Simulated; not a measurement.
# Te2Au: structure and electronic properties, part 2 of 3

Aim: for Te2Au, find the equilibrium cell, compute bands, density of states and charges and compare with the cell as listed.

DFT r2SCAN, scalar-relativistic, plane waves, PAW. Earlier steps stand in the parts before.

## 3. The relaxation

Contents of input.yaml:

```yaml
crystal:
  lattice:
    - [3.59735, -2.2073, 0.0]
    - [3.59735, 2.2073, 0.0]
    - [-0.0033627501, 0.0, 5.0702988849]
  atoms:
    - { symbol: Te, position: [0.68935, 0.68935, 0.28833] }
    - { symbol: Te, position: [0.31065, 0.31065, 0.71167] }
    - { symbol: Au, position: [0.0, 0.0, 0.0] }
basis:
  ecutwfc: 500
kpoints:
  mp_grid: { grid: [12, 12, 8] }
hamiltonian:
  xc: r2scan
scf:
  occupations: { method: gaussian, width: 0.1 }
output:
  forces: true
  stress: true
  eigenvalues: true
  write_density: true
  write_potential: true
  elf: true
  volumetric_format: npy
relax:
  adjacent_minimum: "off"
  f_tol: 0.005
  max_steps: 80
  cell: { stress_tol: 0.05 }
```

On the command line:

```
dft run input.yaml --threads 1 --pin off --max-ram 2560MiB --backend cpu --events-out ev --progress --plain --runs-dir out
```

Log:

```text
Warning: RAYON_NUM_THREADS=1 ignored (pool sized by the plan → 1); use --threads N
Engine: dft, aarch64-unknown-linux-gnu
Pseudopotentials: kind: paw
Pseudopotential: Te, paw, valence charge 16, recommended cutoff 500 eV (meta_gga), Te.paw
Pseudopotential: Au, paw, valence charge 19, recommended cutoff 500 eV (meta_gga), Au.paw
Functional definition: r2SCAN
  parameter k0 = 0.174
  parameter k1 = 0.065
  parameter a1 = 4.9479
  exchange = r2scan_x(k0 = k0, k1 = k1, a1 = a1)
  correlation = r2scan_c
Crystal: 3 atoms, lattice volume = 80.521 Å³
Basis set: ecut = 500 eV, 2011 PW (Γ), exchange–correlation on 128×128×160 points (64 copies of the dense FFT grid, shifted against one another)
Bands: 31, of which v1, the nominal top of the filled ones, is band 26 counted from 1 (25 counted from 0)
Symmetry: 4 space group operations
Space group: C2/m (ITA 12), of the structure as read, at distance tolerance 4.3e-5 Å
k-points: 320 of 1152
Non-local potential: Te, projectors of the file, l = 0: 2, l = 1: 2, l = 2: 2, l = 3: 2
Non-local potential: Au, projectors of the file, l = 0: 3, l = 1: 2, l = 2: 2, l = 3: 1
PAW form: soft (Blöchl's): semilocal exchange-correlation on the pseudo side does not see the compensation charge
PAW frozen core: Te, regenerated for the run's functional (the file was generated under x = pbe(κ = 0.804, μ = 0.2195149727645171), c = pbe(β = 0.06672455060314922))
PAW frozen core: Au, regenerated for the run's functional (the file was generated under x = pbe(κ = 0.804, μ = 0.2195149727645171), c = pbe(β = 0.06672455060314922))
PAW one-centre angular grid: Te, 590 points (default); XC on 160 Gauss nodes
PAW one-centre angular grid: Au, 590 points (default); XC on 160 Gauss nodes
Initial density: superposition of atomic densities (neutral atoms: chi_scale 0, normalization atom), corrected by the library's trained network
Initial wavefunctions: pseudopotential atomic-orbital guess
Functional: x = r2scan, c = r2scan; τ floored in thin density (d = 2e-4 eV/Å³)
SCF iter   1: F=—  HF=-27153.265526 eV  |F-HF|=—  |Δ(HF+E_count)|=         —  Δρ=6.74e-3  dr2=4.86e-2  dr2_τ=1.19e-2  ethr=1.77e-3  ⟨swp⟩=6.6  Hψ=43191  notcnv=0
preconditioner: auto → LDOS  [metal: Δε(μ)=0.003 eV  Ē_g=9.848 eV  σ=0.100 eV  W_gap=0.02  n_scr=22 (ndim 8)  ℏωp=19.8 eV  f_vac=0.015  D(μ)=1.49/eV (n_scr^D=8)  β→1.0]
SCF iter   2: F=—  HF=-27153.278350 eV  |F-HF|=—  |Δ(HF+E_count)|=   1.28e-2  Δρ=4.58e-3  dr2=1.62e-2  dr2_τ=4.57e-3  ethr=9.52e-5  ⟨swp⟩=2.0  Hψ=21766  notcnv=0  defer=317
SCF iter   3: F=—  HF=-27153.274661 eV  |F-HF|=—  |Δ(HF+E_count)|=   3.69e-3  Δρ=5.04e-4  dr2=2.17e-4  dr2_τ=2.14e-5  ethr=3.18e-5  ⟨swp⟩=2.0  Hψ=17324  notcnv=0  defer=317
SCF iter   4: F=—  HF=-27153.274746 eV  |F-HF|=—  |Δ(HF+E_count)|=   8.50e-5  Δρ=1.28e-4  dr2=1.14e-5  dr2_τ=5.33e-7  ethr=4.26e-7  ⟨swp⟩=3.0  Hψ=18965  notcnv=0  defer=317
SCF iter   5: F=—  HF=-27153.274738 eV  |F-HF|=—  |Δ(HF+E_count)|=   8.29e-6  Δρ=4.51e-5  dr2=2.07e-6  dr2_τ=8.95e-8  ethr=2.24e-8  ⟨swp⟩=2.0  Hψ=16510  notcnv=0  defer=317
SCF iter   6: F=-27153.274738 eV  HF=-27153.274738 eV  |F-HF|=4.94e-8  |Δ(HF+E_count)|=   1.56e-7  Δρ=1.15e-5  dr2=8.49e-8  dr2_τ=4.93e-9  ethr=1.96e-10  ⟨swp⟩=12.4  Hψ=79634  notcnv=0
SCF 1 converged in 6 iterations: F = -27153.274738 eV  dr2 = 8.49e-8
relax step   1: F+E_penalty+E_count = -27153.27473764 eV  Δ(F+E_penalty+E_count) = +0.000e0 eV  max|allowed force component| = 1.186e-1 eV/Å  Δτ_max = 0.0000 Å  P = +0.104 GPa  Ω = 80.521 Å³  (6 SCF iters, dr2 threshold 1.00e-7 eV, accepted)
Crystal: 3 atoms, lattice volume = 80.541 Å³
Basis set: ecut = 500 eV, 2057 PW (Γ), exchange–correlation on 128×128×160 points (64 copies of the dense FFT grid, shifted against one another)
Initial density: handed on by an earlier stage of this run
Initial wavefunctions: those handed on with the density
iter 1 solved again at ethr=1.20e-5 eV; its pass at ethr=3.10e-3 eV (dr2=6.10e-3 eV) is discarded
SCF iter   1: F=—  HF=-27153.151047 eV  |F-HF|=—  |Δ(HF+E_count)|=         —  Δρ=3.04e-3  dr2=6.28e-3  dr2_τ=1.52e-1  ethr=1.20e-5  ⟨swp⟩=2.9  Hψ=62646  notcnv=0
preconditioner: auto → LDOS  [metal: Δε(μ)=0.020 eV  Ē_g=9.780 eV  σ=0.100 eV  W_gap=0.11  n_scr=22 (ndim 8)  ℏωp=19.8 eV  f_vac=0.015  D(μ)=1.22/eV (n_scr^D=2)  β→1.0]
SCF iter   2: F=—  HF=-27153.291793 eV  |F-HF|=—  |Δ(HF+E_count)|=   1.41e-1  Δρ=2.15e-3  dr2=3.77e-3  dr2_τ=2.12e-4  ethr=1.20e-5  ⟨swp⟩=2.6  Hψ=20139  notcnv=0
SCF iter   3: F=—  HF=-27153.290705 eV  |F-HF|=—  |Δ(HF+E_count)|=   1.09e-3  Δρ=6.66e-4  dr2=1.96e-4  dr2_τ=9.85e-6  ethr=7.38e-6  ⟨swp⟩=2.0  Hψ=16806  notcnv=0
SCF iter   4: F=—  HF=-27153.290774 eV  |F-HF|=—  |Δ(HF+E_count)|=   6.95e-5  Δρ=1.32e-4  dr2=1.28e-5  dr2_τ=1.15e-6  ethr=3.84e-7  ⟨swp⟩=2.0  Hψ=15518  notcnv=0
SCF iter   5: F=—  HF=-27153.290777 eV  |F-HF|=—  |Δ(HF+E_count)|=   2.17e-6  Δρ=3.77e-5  dr2=8.27e-7  dr2_τ=5.15e-8  ethr=2.51e-8  ⟨swp⟩=2.0  Hψ=16863  notcnv=0
SCF iter   6: F=-27153.290777 eV  HF=-27153.290777 eV  |F-HF|=1.01e-7  |Δ(HF+E_count)|=   5.02e-8  Δρ=1.50e-5  dr2=1.90e-7  dr2_τ=9.42e-9  ethr=5.88e-10  ⟨swp⟩=12.1  Hψ=77025  notcnv=0
SCF 2 converged in 6 iterations: F = -27153.290777 eV  dr2 = 1.90e-7
relax step   2: F+E_penalty+E_count = -27153.29077661 eV  Δ(F+E_penalty+E_count) = -1.604e-2 eV  max|allowed force component| = 1.286e-1 eV/Å  Δτ_max = 0.0618 Å  P = +0.338 GPa  Ω = 80.541 Å³  energy of the carried Pulay correction = -3.931e-6 eV  (6 SCF iters, dr2 threshold 3.00e-7 eV, accepted)
Crystal: 3 atoms, lattice volume = 80.701 Å³
Basis set: ecut = 500 eV, 2049 PW (Γ), exchange–correlation on 128×128×160 points (64 copies of the dense FFT grid, shifted against one another)
iter 1 solved again at ethr=4.03e-6 eV; its pass at ethr=3.10e-3 eV (dr2=2.05e-3 eV) is discarded
SCF iter   1: F=—  HF=-27153.269620 eV  |F-HF|=—  |Δ(HF+E_count)|=         —  Δρ=1.85e-3  dr2=1.86e-3  dr2_τ=4.71e-2  ethr=4.03e-6  ⟨swp⟩=2.0  Hψ=57085  notcnv=0
preconditioner: auto → LDOS  [metal: Δε(μ)=0.016 eV  Ē_g=9.749 eV  σ=0.100 eV  W_gap=0.09  n_scr=22 (ndim 8)  ℏωp=19.8 eV  f_vac=0.015  D(μ)=1.30/eV (n_scr^D=6)  β→1.0]
SCF iter   2: F=—  HF=-27153.304407 eV  |F-HF|=—  |Δ(HF+E_count)|=   3.48e-2  Δρ=1.08e-3  dr2=9.02e-4  dr2_τ=2.92e-5  ethr=3.65e-6  ⟨swp⟩=2.5  Hψ=19606  notcnv=0
SCF iter   3: F=—  HF=-27153.304168 eV  |F-HF|=—  |Δ(HF+E_count)|=   2.39e-4  Δρ=3.48e-4  dr2=7.11e-5  dr2_τ=3.25e-6  ethr=1.77e-6  ⟨swp⟩=2.0  Hψ=16802  notcnv=0
SCF iter   4: F=—  HF=-27153.304179 eV  |F-HF|=—  |Δ(HF+E_count)|=   1.09e-5  Δρ=9.04e-5  dr2=6.81e-6  dr2_τ=6.07e-7  ethr=1.39e-7  ⟨swp⟩=2.0  Hψ=16824  notcnv=0
SCF iter   5: F=-27153.304178 eV  HF=-27153.304178 eV  |F-HF|=1.24e-7  |Δ(HF+E_count)|=   8.28e-7  Δρ=1.97e-5  dr2=1.82e-7  dr2_τ=2.21e-8  ethr=5.88e-10  ⟨swp⟩=9.5  Hψ=78408  notcnv=0
SCF 3 converged in 5 iterations: F = -27153.304178 eV  dr2 = 1.82e-7
relax step   3: F+E_penalty+E_count = -27153.30417832 eV  Δ(F+E_penalty+E_count) = -1.340e-2 eV  max|allowed force component| = 4.658e-2 eV/Å  Δτ_max = 0.0451 Å  P = -0.390 GPa  Ω = 80.701 Å³  energy of the carried Pulay correction = -3.454e-5 eV  (5 SCF iters, dr2 threshold 3.00e-7 eV, accepted)
[... from here on, the SCF cycles and remarks between the steps are left out ...]
relax step   4: F+E_penalty+E_count = -27153.30716754 eV  Δ(F+E_penalty+E_count) = -2.989e-3 eV  max|allowed force component| = 4.835e-2 eV/Å  Δτ_max = 0.0236 Å  P = +0.176 GPa  Ω = 79.802 Å³  energy of the carried Pulay correction = +1.390e-4 eV  (6 SCF iters, dr2 threshold 3.00e-7 eV, accepted)
relax step   5: F+E_penalty+E_count = -27153.30843675 eV  Δ(F+E_penalty+E_count) = -1.269e-3 eV  max|allowed force component| = 3.220e-2 eV/Å  Δτ_max = 0.0127 Å  P = +0.062 GPa  Ω = 79.672 Å³  energy of the carried Pulay correction = +1.641e-4 eV  (5 SCF iters, dr2 threshold 3.00e-7 eV, accepted)
relax step   6: F+E_penalty+E_count = -27153.30907352 eV  Δ(F+E_penalty+E_count) = -6.368e-4 eV  max|allowed force component| = 7.272e-2 eV/Å  Δτ_max = 0.0241 Å  P = -0.063 GPa  Ω = 79.627 Å³  energy of the carried Pulay correction = +1.729e-4 eV  (5 SCF iters, dr2 threshold 3.00e-7 eV, accepted)
relax step   7: F+E_penalty+E_count = -27153.31038087 eV  Δ(F+E_penalty+E_count) = -1.307e-3 eV  max|allowed force component| = 1.596e-2 eV/Å  Δτ_max = 0.0173 Å  P = +0.001 GPa  Ω = 79.274 Å³  energy of the carried Pulay correction = +2.416e-4 eV  (5 SCF iters, dr2 threshold 3.00e-7 eV, accepted)
relax step   8: F+E_penalty+E_count = -27153.30997723 eV  Δ(F+E_penalty+E_count) = +4.036e-4 eV  max|allowed force component| = 3.081e-2 eV/Å  Δτ_max = 0.0576 Å  P = +0.012 GPa  Ω = 78.720 Å³  energy of the carried Pulay correction = +3.503e-4 eV  (7 SCF iters, dr2 threshold 4.88e-8 eV, rejected (line search))
relax step   9: F+E_penalty+E_count = -27153.31086730 eV  Δ(F+E_penalty+E_count) = -4.864e-4 eV  max|allowed force component| = 6.412e-3 eV/Å  Δτ_max = 0.0163 Å  P = -0.013 GPa  Ω = 79.082 Å³  energy of the carried Pulay correction = +2.793e-4 eV  (9 SCF iters, accepted)
relax step  10: F+E_penalty+E_count = -27153.31093962 eV  Δ(F+E_penalty+E_count) = -7.231e-5 eV  max|allowed force component| = 7.458e-3 eV/Å  Δτ_max = 0.0235 Å  P = +0.063 GPa  Ω = 78.842 Å³  energy of the carried Pulay correction = +3.264e-4 eV  (7 SCF iters, dr2 threshold 9.10e-9 eV, accepted)
relax step  11: F+E_penalty+E_count = -27153.31101400 eV  Δ(F+E_penalty+E_count) = -7.438e-5 eV  max|allowed force component| = 9.618e-4 eV/Å  Δτ_max = 0.0131 Å  P = -0.010 GPa  Ω = 79.006 Å³  energy of the carried Pulay correction = +2.942e-4 eV  (6 SCF iters, dr2 threshold 1.77e-8 eV, accepted)
Initial wavefunctions: pseudopotential atomic-orbital guess (no wavefunctions were taken with the density)
iter 1 solved again at ethr=7.55e-8 eV; its pass at ethr=3.10e-3 eV (dr2=3.85e-5 eV) is discarded
SCF iter   1: F=—  HF=-27153.308154 eV  |F-HF|=—  |Δ(HF+E_count)|=         —  Δρ=5.95e-4  dr2=5.18e-6  dr2_τ=2.84e-6  ethr=7.55e-8  ⟨swp⟩=4.0  Hψ=68593  notcnv=0
preconditioner: auto → LDOS  [metal: Δε(μ)=0.006 eV  Ē_g=9.869 eV  σ=0.100 eV  W_gap=0.03  n_scr=22 (ndim 8)  ℏωp=20.0 eV  f_vac=0.014  D(μ)=1.32/eV (n_scr^D=8)  β→1.0]
SCF iter   2: F=—  HF=-27153.310915 eV  |F-HF|=—  |Δ(HF+E_count)|=   2.76e-3  Δρ=1.12e-5  dr2=7.82e-8  dr2_τ=1.12e-8  ethr=1.02e-8  ⟨swp⟩=2.0  Hψ=13662  notcnv=0
SCF iter   3: F=—  HF=-27153.310912 eV  |F-HF|=—  |Δ(HF+E_count)|=   2.92e-6  Δρ=3.13e-6  dr2=8.22e-9  dr2_τ=1.42e-9  ethr=1.53e-10  ⟨swp⟩=2.1  Hψ=17860  notcnv=0
SCF iter   4: F=—  HF=-27153.310912 eV  |F-HF|=—  |Δ(HF+E_count)|=  4.00e-10  Δρ=1.46e-6  dr2=2.04e-9  dr2_τ=7.82e-11  ethr=1.61e-11  ⟨swp⟩=2.0  Hψ=16824  notcnv=0
SCF iter   5: F=—  HF=-27153.310912 eV  |F-HF|=—  |Δ(HF+E_count)|=  4.73e-10  Δρ=3.77e-7  dr2=9.69e-11  dr2_τ=6.21e-12  ethr=4.00e-12  ⟨swp⟩=2.0  Hψ=16804  notcnv=0
SCF iter   6: F=-27153.310912 eV  HF=-27153.310912 eV  |F-HF|=3.64e-12  |Δ(HF+E_count)|=    0.00e0  Δρ=1.03e-7  dr2=9.68e-12  dr2_τ=6.01e-13  ethr=1.00e-12  ⟨swp⟩=7.7  Hψ=51526  notcnv=0
SCF 12 converged in 6 iterations: F = -27153.310912 eV  dr2 = 9.68e-12
relax step  12: F+E_penalty+E_count = -27153.31091248 eV  Δ(F+E_penalty+E_count) = +1.015e-4 eV  max|allowed force component| = 9.260e-4 eV/Å  Δτ_max = 0.0000 Å  P = -0.013 GPa  Ω = 79.006 Å³  stress off target by 2.30e-2 GPa  SCF on the basis re-selected at this cell (its energy is not comparable with the rows above)  (6 SCF iters)
basis re-selected at this cell: Δ(F+E_penalty+E_count) = +1.015e-4 eV, ΔP = -0.003 GPa vs the last step (what re-selecting the basis moved, of the pressure what is left beyond the Pulay correction that the steps carried, after the strain that the cell walked since its last selection, with what the two solves' SCF thresholds leave and, on support functions, any second-order correction that the steps lacked; it is no measure of the basis error at this ecutwfc). This SCF's stress stands 2.30e-2 GPa from its target on what of the cell is left free (relax.cell.stress_tol is 5.00e-2 GPa) and its largest allowed force component is 9.26e-4 eV/Å (relax.f_tol is 5.00e-3 eV/Å): within both
SCF converged after 6 iterations
Free energy (F): -27153.310912 eV
Harris-Foulkes:  -27153.310912 eV  (|F-HF|=3.64e-12)
Internal energy: -27153.304296 eV  (E = F + TS)
E sigma→0 (E₀):  -27153.307604 eV
Entropy (-TS):   -0.006617 eV (-2.206 meV/atom)
Fermi energy:    12.231910 eV
--- Per-component energies (eV) ---
  E_band       = -837.452195
  E_kinetic    = 964.391254
  E_local      = -4651.945165  (includes V_loc(G=0)·N_el)
  E_nonlocal   = -546.630015
  E_hartree    = 2524.536348
  E_xc         = -448.256470
  E_vxc        = -530.560793  (∫ρ·V_xc dr)
  E_paw        = -19103.119929  (= ΣΔE_a)
  E_vpaw       = -1156.698473  (= ΣTr[D̂ρ^β])
  E_aug_tail   = 0.000632  (compensation charges beyond the density's cutoff)
  E_vtau       = 34.917747  (kinetic-family band-sum trace: ∫τ·v_τ [+ j·A + Jᵃ·Aᵃ] dr)
  E_ewald      = -5892.674339
  E_core_change = 0.393387  (= ΣΔE_core)
  E_smearing   = -0.006617  (= −TS)
  E_closure    = 0.000000  (closes the sum)
  Σ components = -27153.310912   (vs F -27153.310912, Δ=0.00e0)
--- Forces (eV/Å), atoms counted from 1 ---
  atom   1  Te    -0.00092601    -0.00000000    -0.00009398
  atom   2  Te     0.00092601     0.00000000     0.00009398
  atom   3  Au     0.00000000     0.00000000     0.00000000
  max |Σ_I F_I| component: 1.36e-20 eV/Å
--- Stress (GPa, compression-positive) ---
       -0.007282      -0.000000      -0.005975
       -0.000000      -0.023001       0.000000
       -0.005975       0.000000      -0.009081
  P = ⅓ Tr σ = -0.0131 GPa (-0.131 kbar)
--- Band table (eV; the first three rows and the last of 320) ---
  k-point 0: bands = ["-95.9956", "-46.8944", "-46.8168", "-46.7910", "-26.0434", "-26.0285", "-26.0201", "-26.0111", "-26.0046", "-25.9979", "-25.9903", "-25.9886", "-25.9851", "-25.9782", "-1.7057", "1.8066", "5.6165", "6.2747", "6.3597", "7.4978", "7.5109", "8.3902", "11.4312", "11.5669", "12.0815", "12.1431", "13.3824", "15.4958", "15.8140", "18.1469", "18.9120"]
  k-point 1: bands = ["-95.9956", "-46.8944", "-46.8168", "-46.7910", "-26.0429", "-26.0285", "-26.0199", "-26.0111", "-26.0051", "-25.9988", "-25.9899", "-25.9886", "-25.9847", "-25.9782", "-1.6279", "1.5360", "5.9070", "6.2874", "6.3794", "7.4947", "7.5061", "8.4510", "11.2425", "11.2435", "12.3752", "12.4493", "13.0558", "15.3823", "16.2771", "18.0230", "18.6739"]
  k-point 2: bands = ["-95.9956", "-46.8944", "-46.8168", "-46.7910", "-26.0418", "-26.0285", "-26.0194", "-26.0109", "-26.0064", "-26.0008", "-25.9892", "-25.9885", "-25.9839", "-25.9784", "-1.3988", "0.9307", "6.2862", "6.4284", "6.5473", "7.4892", "7.4953", "8.6805", "10.8367", "10.9613", "12.1162", "12.9297", "12.9799", "15.6493", "16.8676", "17.7378", "18.1180"]
  k-point 319: bands = ["-95.9956", "-46.8954", "-46.8171", "-46.7911", "-26.0404", "-26.0262", "-26.0182", "-26.0121", "-26.0003", "-25.9999", "-25.9890", "-25.9863", "-25.9849", "-25.9849", "-0.0627", "0.8996", "5.5398", "6.5468", "6.6442", "7.1326", "7.6572", "7.6805", "7.9357", "10.5245", "11.0887", "11.3788", "12.4422", "16.5367", "17.5492", "19.2904", "20.8946"]
--- Relaxed structure (11 steps of the walk, 10 accepted, 1 SCFs on fresh bases) ---
  F+E_penalty+E_count = -27153.31091248 eV   max|allowed force component| = 9.260e-4 eV/Å   (the final SCF, on the basis selected at the relaxed cell)
  cell:  # Å, volume = 79.0057 Å³
    - [3.626879303676488, -2.10037487076182, 0.0009028315282843127]
    - [3.626879303676488, 2.10037487076182, 0.0009028315282842903]
    - [-0.002117854267728629, -2.560079412279692e-17, 5.185594611771816]
  atoms:
    - { symbol: Te, position: [0.6777675647250314, 0.6777675647250314, 0.2886379875579855] }
    - { symbol: Te, position: [0.3222324352749685, 0.3222324352749685, 0.7113620124420149] }
    - { symbol: Au, position: [3.2145508257127244e-19, 3.2145508257127244e-19, -5.702239372722308e-20] }
```

Run time: 21 min. Hardware: 1 thread of Arm Neoverse V1, shared host; peak memory 1.1 GiB.

Step by step:

```
step  energy from step 1 (eV/cell)  largest force component (eV/Å)  pressure (GPa)  volume (Å³)
   1                        0.0000                          0.1186            0.10        80.52
   2                       -0.0160                          0.1286            0.34        80.54
   3                       -0.0294                          0.0466           -0.39        80.70
   4                       -0.0324                          0.0483            0.18        79.80
   5                       -0.0337                          0.0322            0.06        79.67
   6                       -0.0343                          0.0727           -0.06        79.63
   7                       -0.0356                          0.0160            0.00        79.27
   8                       -0.0352                          0.0308            0.01        78.72
   9                       -0.0361                          0.0064           -0.01        79.08
  10                       -0.0362                          0.0075            0.06        78.84
  11                       -0.0363                          0.0010           -0.01        79.01
  12                       -0.0362                          0.0009           -0.01        79.01
```

Step 1 is the start. Step 12 repeats the geometry before it on a plane-wave basis chosen anew for that cell, so its energy need not be comparable with the rows above. Step 8 was tried and not accepted.

Lengths and angles in the start's conventional setting:

|  | before | after | change |
| --- | --- | --- | --- |
| a (Å) | 7.195 | 7.254 | +0.8 % |
| b (Å) | 4.415 | 4.201 | -4.8 % |
| c (Å) | 5.070 | 5.186 | +2.3 % |
| β (°) | 90.04 | 90.01 | 0.0 % |
| volume (Å³/atom) | 26.84 | 26.34 | -1.9 % |
| shortest distance (Å) | 2.672 | 2.776 | +3.9 % |
| space group (0.01 Å) | C2/m | C2/m | same |

The run keeps the 4 symmetry operations of the start, so it could not have lowered the symmetry.

The maps below are laid out on this run's own conventional cell (a, b, c = 7.254, 4.201, 5.186 Å).

Density in a lattice plane of the grid's cell (edges 7.25 and 5.19 Å, at 0.000 of the third edge), which holds Te and Au.

Ten even steps from ' ' (0.02 e/Å³) to '@' (16.51 e/Å³):
```
**==::                                      ::==
::..            ..                            ..
            ..==++--                            
            --%%@@++..                          
            ..++**--                            
                ..                              
                                                
                                ..              
                              --**++..          
                            ..++@@%%--          
                              --++==..          
::..                            ..            ..
**==::                                      ::==
@@**--                                      --**
```
Columns run along the first of these edges and rows up along the second, over one cell in 24 and 14 even steps from the bottom left corner. Atoms in the plane (fractional): Te at (0.68, 0.29), Te at (0.32, 0.71), Au at (0.00, 0.00).

ELF in the same plane.

Ten even steps from '0' (0.01) to '9' (0.80):
```
875435665664200000123467
654367544566410000012346
433576310256630000011233
223675100046740000000112
112575300257731111100000
001466654567533565421000
000146777775357777764100
000012456533576545666410
100000111113775200357521
221100000004764000157632
433211000003665201367533
664321000001466544576345
876432100000246656653457
987433334321112343333478
```
Columns run along the first of these edges and rows up along the second, over one cell in 24 and 14 even steps from the bottom left corner. Atoms in the plane (fractional): Te at (0.68, 0.29), Te at (0.32, 0.71), Au at (0.00, 0.00).

Both are smooth fields of the valence electrons: close to the nuclei they are not physical.

Maxima of ELF outside the ion cores: 0.62 beside Te, off the lines to its neighbours, 1.3 Å from Te; 0.60 on the Te–Au line, 1.2 Å from Te.

[end of part 2 of 3]
